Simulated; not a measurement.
# CH9BGeSi: one molecule under many settings

How do the results and run time of CH9BGeSi respond when the settings are drawn wide?

Computed with an electronic-structure code, Gaussian basis. Level: the settings change from run to run.

## (1) The relaxed structure

The geometry comes from an earlier relaxation with PBE0-D4 in a triple-zeta def2 set; it is a stationary point, not always the lowest conformer.

SMILES `C[SiH2][BH][GeH3]`, 13 atoms, charge 0, spin multiplicity 1.

Atoms are counted from 1 here; the program's logs count them from 0.

Bond lengths: C1–Si2 1.875 Å, C1–H5 1.093 Å, C1–H6 1.092 Å, C1–H7 1.092 Å, Si2–B3 2.004 Å, Si2–H8 1.499 Å, Si2–H9 1.492 Å, B3–Ge4 2.057 Å, B3–H10 1.197 Å, Ge4–H11 1.546 Å, Ge4–H12 1.541 Å, Ge4–H13 1.539 Å. Angles: Si2–C1–H5 110.8°, Si2–C1–H6 111.0°, Si2–C1–H7 110.7°, H5–C1–H6 108.0°, H5–C1–H7 107.9°, H6–C1–H7 108.2°, C1–Si2–B3 115.1°, C1–Si2–H8 109.7°, C1–Si2–H9 110.0°, B3–Si2–H8 102.8°, B3–Si2–H9 111.9°, H8–Si2–H9 106.8°, Si2–B3–Ge4 123.1°, Si2–B3–H10 119.3°, Ge4–B3–H10 117.5°, B3–Ge4–H11 106.0°, B3–Ge4–H12 113.6°, B3–Ge4–H13 114.8° and more.

## (2) CAM-B3LYP/def2-mTZVP

This run has atoms shaken by 0.03 Å, D3(BJ) dispersion.

in.yaml

```yaml
crystal:
  periodic: [false, false, false]
  atoms:
    - {symbol: C, position_ang: [-1.256826, 1.426821, -0.319949]}
    - {symbol: Si, position_ang: [-0.124454, 1.035644, 1.073146]}
    - {symbol: B, position_ang: [1.135192, -0.495909, 0.708409]}
    - {symbol: Ge, position_ang: [0.828214, -1.892435, -0.757693]}
    - {symbol: H, position_ang: [-0.733039, 1.795107, -1.219557]}
    - {symbol: H, position_ang: [-1.992021, 2.228407, -0.096713]}
    - {symbol: H, position_ang: [-1.884618, 0.593937, -0.664926]}
    - {symbol: H, position_ang: [-0.887699, 0.572276, 2.251411]}
    - {symbol: H, position_ang: [0.662359, 2.276244, 1.466403]}
    - {symbol: H, position_ang: [2.104276, -0.679112, 1.414999]}
    - {symbol: H, position_ang: [1.537089, -1.374443, -2.072402]}
    - {symbol: H, position_ang: [-0.690679, -2.054986, -1.181007]}
    - {symbol: H, position_ang: [1.356517, -3.279823, -0.505440]}
basis:
  gaussian: {orbitals: def2-mTZVP}
hamiltonian: {xc: {name: CAM-B3LYP}, dispersion: d3bj}
output: {forces: true}
```

The run is started by

```sh
$ dft run in.yaml --threads 4 --pin off --events-out ev --progress --plain --max-ram 10444MiB
```

The program printed, shortened:

```text
Functional definition: CAM-B3LYP
  name "CAM-B3LYP"
  cite "Yanai, Tew & Handy, Chem. Phys. Lett. 393, 51 (2004) doi:10.1016/j.cplett.2004.06.011"
  cite "Iikura, Tsuneda, Yanai & Hirao, J. Chem. Phys. 115, 3540 (2001) doi:10.1063/1.1383587"
  cite "Becke, Phys. Rev. A 38, 3098 (1988) doi:10.1103/PhysRevA.38.3098"
  cite "Lee, Yang & Parr, Phys. Rev. B 37, 785 (1988) doi:10.1103/PhysRevB.37.785"
  cite "Vosko, Wilk & Nusair, Can. J. Phys. 58, 1200 (1980) doi:10.1139/p80-159"
[...]
  # Exact exchange under (alpha + beta erf(omega r))/r, Becke's under what is left of 1/r.
[...]
1198 factors; integrals over basis functions are off by at most 1.2e-3 eV
439 factors; integrals over basis functions are off by at most 1.0e-5 eV
[...]
mean field -66257.18873248 eV, -2434.9067751831 hartree, gradient 1.2e-5 eV, S^2 0.000000; 0 other end points of the search recorded, 0 dependent functions left out
[...]
reference -66257.18888995 eV, -2434.9067809699 hartree; 33, 33 occupied and 90, 90 virtual orbitals, 1198 factors
Total energy: -66257.43050566 eV, -2434.9156601836 hartree
Atom 0 at    -1.256826     1.426821    -0.319949 Å, force    -1.251976     0.811429    -1.235699 eV/Å
Atom 1 at    -0.124454     1.035644     1.073146 Å, force     1.017962     0.166896     0.379312 eV/Å
Atom 2 at     1.135192    -0.495909     0.708409 Å, force     0.304816    -0.110259     0.427438 eV/Å
Atom 3 at     0.828214    -1.892435    -0.757693 Å, force    -0.707779     0.498974    -1.071846 eV/Å
Atom 4 at    -0.733039     1.795107    -1.219557 Å, force     0.017547    -0.224326     0.378982 eV/Å
Atom 5 at    -1.992021     2.228407    -0.096713 Å, force     0.492402    -0.339879     0.163825 eV/Å
Atom 6 at    -1.884618     0.593937    -0.664926 Å, force     0.343475    -0.045074     0.216303 eV/Å
Atom 7 at    -0.887699     0.572276     2.251411 Å, force    -0.109014     0.008259     0.179046 eV/Å
Atom 8 at     0.662359     2.276244     1.466403 Å, force    -0.367679    -0.461179    -0.110632 eV/Å
Atom 9 at     2.104276    -0.679112     1.414999 Å, force    -0.413150     0.194874    -0.287867 eV/Å
Atom 10 at     1.537089    -1.374443    -2.072402 Å, force    -0.213066    -0.150160     0.530053 eV/Å
Atom 11 at    -0.690679    -2.054986    -1.181007 Å, force     0.656296     0.100992     0.256149 eV/Å
Atom 12 at     1.356517    -3.279823    -0.505440 Å, force     0.230166    -0.450547     0.174939 eV/Å
Dipole moment:    -0.042148     0.098787     0.014077 e Å
```

Wall time 1.6 s (4 threads of Intel Xeon 6975P-C, shared host); peak memory 0.49 GiB.

Largest force 1.937 eV/Å, dipole 0.52 D.

## (3) r2SCAN0/6-31G*

Set apart from the defaults: D3(BJ) dispersion.

in.yaml

```yaml
crystal:
  periodic: [false, false, false]
  atoms:
    - {symbol: C, position_ang: [-1.269967, 1.441795, -0.368752]}
    - {symbol: Si, position_ang: [-0.108981, 1.020017, 1.042442]}
    - {symbol: B, position_ang: [1.121903, -0.523947, 0.699495]}
    - {symbol: Ge, position_ang: [0.793648, -1.916613, -0.778090]}
    - {symbol: H, position_ang: [-0.710549, 1.783138, -1.243066]}
    - {symbol: H, position_ang: [-1.963546, 2.235104, -0.082217]}
    - {symbol: H, position_ang: [-1.854147, 0.567137, -0.663680]}
    - {symbol: H, position_ang: [-0.901967, 0.555959, 2.227427]}
    - {symbol: H, position_ang: [0.634601, 2.239936, 1.473033]}
    - {symbol: H, position_ang: [2.091554, -0.664590, 1.387259]}
    - {symbol: H, position_ang: [1.518842, -1.384146, -2.035818]}
    - {symbol: H, position_ang: [-0.690829, -2.071393, -1.160424]}
    - {symbol: H, position_ang: [1.360039, -3.317100, -0.482810]}
basis:
  gaussian: {orbitals: "6-31G*"}
hamiltonian: {xc: {name: r2SCAN0}, dispersion: d3bj}
```

Launched as before.

The program printed, shortened:

```text
Warning: the engine holds no damping parameters fitted to this dispersion correction and functional, so the run takes those fitted to r2scan0 beside the three-body term, which d3bj leaves out (hamiltonian.dispersion, under Limitations)
Functional definition: r2SCAN0
  name "r2SCAN0"
  cite "Bursch, Neugebauer, Ehlert & Grimme, J. Chem. Phys. 156, 134105 (2022) doi:10.1063/5.0086040"
  cite "Furness, Kaplan, Ning, Perdew & Sun, J. Phys. Chem. Lett. 11, 8208 (2020) doi:10.1021/acs.jpclett.0c02405"
  cite "Furness, Kaplan, Ning, Perdew & Sun, J. Phys. Chem. Lett. 11, 9248 (2020) doi:10.1021/acs.jpclett.0c03077"
  parent r2scan
[...]
1045 factors; integrals over basis functions are off by at most 6.2e-4 eV
[...]
mean field -66243.51358387 eV, -2434.4042227410 hartree, gradient 1.3e-5 eV, S^2 0.000000; 0 other end points of the search recorded, 0 dependent functions left out
reference -66243.51359434 eV, -2434.4042231257 hartree; 33, 33 occupied and 69, 69 virtual orbitals, 1045 factors
Total energy: -66243.61031160 eV, -2434.4077774196 hartree
```

Wall time 1.3 s (4 threads of Intel Xeon 6975P-C, shared host); peak memory 0.49 GiB.

## (4) HSE06/def2-TZVPD

Set apart from the defaults: multiplicity 3, D3(BJ) with three-body dispersion.

in.yaml: that of step 3 with these lines changed.

```diff
@@ -17,3 +17,5 @@
 basis:
-  gaussian: {orbitals: "6-31G*"}
-hamiltonian: {xc: {name: r2SCAN0}, dispersion: d3bj}
+  gaussian: {orbitals: def2-TZVPD}
+magnetization: {spin_polarized: true, initial_magnetization: 2}
+hamiltonian: {xc: {name: HSE06}, dispersion: d3bjatm}
+output: {forces: true}
```

Same command.

The program printed:

```text
Functional definition: HSE06
  name "HSE06"
  cite "Heyd, Scuseria & Ernzerhof, J. Chem. Phys. 118, 8207 (2003) doi:10.1063/1.1564060"
  cite "Krukau, Vydrov, Izmaylov & Scuseria, J. Chem. Phys. 125, 224106 (2006) doi:10.1063/1.2404663"
  cite "Heyd & Scuseria, J. Chem. Phys. 120, 7274 (2004) doi:10.1063/1.1668634"
  cite "Ernzerhof & Perdew, J. Chem. Phys. 109, 3313 (1998) doi:10.1063/1.476928"
  cite "Perdew, Burke & Ernzerhof, Phys. Rev. Lett. 77, 3865 (1996) doi:10.1103/PhysRevLett.77.3865"
  parent pbe
  parameter a = 0.25
  parameter omega = 0.11/bohr
  # The whole range is PBE's own exchange, as in plane waves. The composition of these papers is wPBEh.
  exchange = pbe_x - a*pbe_x_sr(omega) + a*exact_x_sr(omega)
  correlation = pbe_c
1520 factors; their error is unknown
218 factors; integrals over basis functions are off by at most 3.5e-7 eV
mean field evaluation 1: about -66232.6225 eV, gradient 3.9e1 eV
mean field evaluation 2: about -66225.8512 eV, gradient 4.8e1 eV
mean field evaluation 4: about -66239.4955 eV, gradient 4.3e0 eV
mean field evaluation 8: about -66239.6142 eV, gradient 1.9e-1 eV
mean field evaluation 16: about -66239.8403 eV, gradient 2.8e-3 eV
mean field -66239.84031415 eV, -2434.2692325687 hartree, gradient 6.3e-5 eV, S^2 2.008564; 2 other end points of the search recorded, 0 dependent functions left out
the calculation of the forces begins
reference -66239.84037317 eV, -2434.2692347375 hartree; 34, 32 occupied and 218, 220 virtual orbitals, 1520 factors
Total energy: -66240.04601336 eV, -2434.2767918751 hartree
Atom 0 at    -1.269967     1.441795    -0.368752 Å, force     0.198435    -0.141463    -0.033199 eV/Å
Atom 1 at    -0.108981     1.020017     1.042442 Å, force    -1.203223     0.039829    -0.308951 eV/Å
Atom 2 at     1.121903    -0.523947     0.699495 Å, force     1.389628    -0.440190     0.742208 eV/Å
Atom 3 at     0.793648    -1.916613    -0.778090 Å, force    -0.733468     0.381212    -0.863391 eV/Å
Atom 4 at    -0.710549     1.783138    -1.243066 Å, force     0.007091     0.007201     0.010128 eV/Å
Atom 5 at    -1.963546     2.235104    -0.082217 Å, force    -0.016725     0.048836     0.094240 eV/Å
Atom 6 at    -1.854147     0.567137    -0.663680 Å, force    -0.002377     0.001000     0.027177 eV/Å
Atom 7 at    -0.901967     0.555959     2.227427 Å, force    -0.004733     0.047653    -0.003085 eV/Å
Atom 8 at     0.634601     2.239936     1.473033 Å, force     0.339089    -0.180145    -0.097472 eV/Å
Atom 9 at     2.091554    -0.664590     1.387259 Å, force    -0.078956     0.166974     0.059767 eV/Å
Atom 10 at     1.518842    -1.384146    -2.035818 Å, force     0.048286    -0.015447    -0.066413 eV/Å
Atom 11 at    -0.690829    -2.071393    -1.160424 Å, force    -0.046005    -0.020534     0.023678 eV/Å
Atom 12 at     1.360039    -3.317100    -0.482810 Å, force     0.102957     0.105076     0.415313 eV/Å
Dipole moment:    -0.222166     0.115691    -0.147153 e Å
```

Wall time 8 s (4 threads of Intel Xeon 6975P-C, shared host); peak memory 1.1 GiB.

Largest force 1.636 eV/Å, dipole 1.40 D, ⟨S²⟩ 2.009.

## (5) PBE0-DH/def2-TZVPP

This run has relativity set to none, the search for lower states set to light.

in.yaml: that of step 4 with these lines changed.

```diff
@@ -17,5 +17,4 @@
 basis:
-  gaussian: {orbitals: def2-TZVPD}
-magnetization: {spin_polarized: true, initial_magnetization: 2}
-hamiltonian: {xc: {name: HSE06}, dispersion: d3bjatm}
-output: {forces: true}
+  gaussian: {orbitals: def2-TZVPP}
+hamiltonian: {xc: {name: PBE0-DH}, pseudopotentials: {relativity: none}}
+scf: {lower_state_search: light}
```

The command is unchanged.

The program printed, shortened:

```text
Functional definition: PBE0-DH
  name "PBE0-DH"
  cite "Brémond & Adamo, J. Chem. Phys. 135, 024106 (2011) doi:10.1063/1.3604569"
  cite "Perdew, Burke & Ernzerhof, Phys. Rev. Lett. 77, 3865 (1996) doi:10.1103/PhysRevLett.77.3865"
[...]
1617 factors; integrals over basis functions are off by at most 9.3e-4 eV
[...]
mean field -66236.92776189 eV, -2434.1621982472 hartree, gradient 7.7e-6 eV, S^2 0.000000; 0 other end points of the search recorded, 0 dependent functions left out
16 core orbitals not correlated: weight in the atoms' cores, before any rotation towards them, 1.000 or more for the frozen orbitals, at most 0.000 for the correlated occupied ones
reference -66236.92778753 eV, -2434.1621991897 hartree; 17, 17 occupied and 245, 245 virtual orbitals, 1617 factors
second order -22.59975822 eV of doubles, -0.00000000 eV of singles
Total energy: -66239.75275731 eV, -2434.2660149142 hartree
```

Run time: 4.2 s. Hardware: 4 threads of Intel Xeon 6975P-C, shared host; peak memory 0.8 GiB.

## (6) rPW86-PBE/def2-TZVPP

Set apart from the defaults: D3(BJ) with three-body dispersion, relativity set to scalar.

in.yaml: that of step 5 with these lines changed.

```diff
@@ -18,3 +18,2 @@
   gaussian: {orbitals: def2-TZVPP}
-hamiltonian: {xc: {name: PBE0-DH}, pseudopotentials: {relativity: none}}
-scf: {lower_state_search: light}
+hamiltonian: {xc: {name: rPW86-PBE}, dispersion: d3bjatm, pseudopotentials: {relativity: scalar}}
```

Launched as before.

The program printed:

```text
Functional definition: rPW86-PBE
  name "rPW86-PBE"
  cite "Murray, Lee & Langreth, J. Chem. Theory Comput. 5, 2754 (2009) doi:10.1021/ct900365q"
  cite "Perdew, Burke & Ernzerhof, Phys. Rev. Lett. 77, 3865 (1996) doi:10.1103/PhysRevLett.77.3865"
  parent pbe
  exchange = rpw86_x
  correlation = pbe_c
1526 factors; their error is unknown
mean field evaluation 1: about -66762.7185 eV, gradient 7.1e1 eV
mean field evaluation 2: about -66749.5900 eV, gradient 9.3e1 eV
mean field evaluation 4: about -66773.4875 eV, gradient 5.1e0 eV
mean field evaluation 8: about -66773.5604 eV, gradient 1.5e-1 eV
mean field evaluation 16: about -66773.5204 eV, gradient 3.7e-4 eV
mean field -66773.52039561 eV, -2453.8816138209 hartree, gradient 3.4e-5 eV, S^2 0.000000; 0 other end points of the search recorded, 0 dependent functions left out
reference -66773.52053556 eV, -2453.8816189640 hartree; 33, 33 occupied and 245, 245 virtual orbitals, 1526 factors
Total energy: -66773.80036417 eV, -2453.8919024756 hartree
Relativity: scalar
```

Wall time 3.2 s (4 threads of Intel Xeon 6975P-C, shared host); peak memory 0.49 GiB.

(Continued in part 2 of 2.)
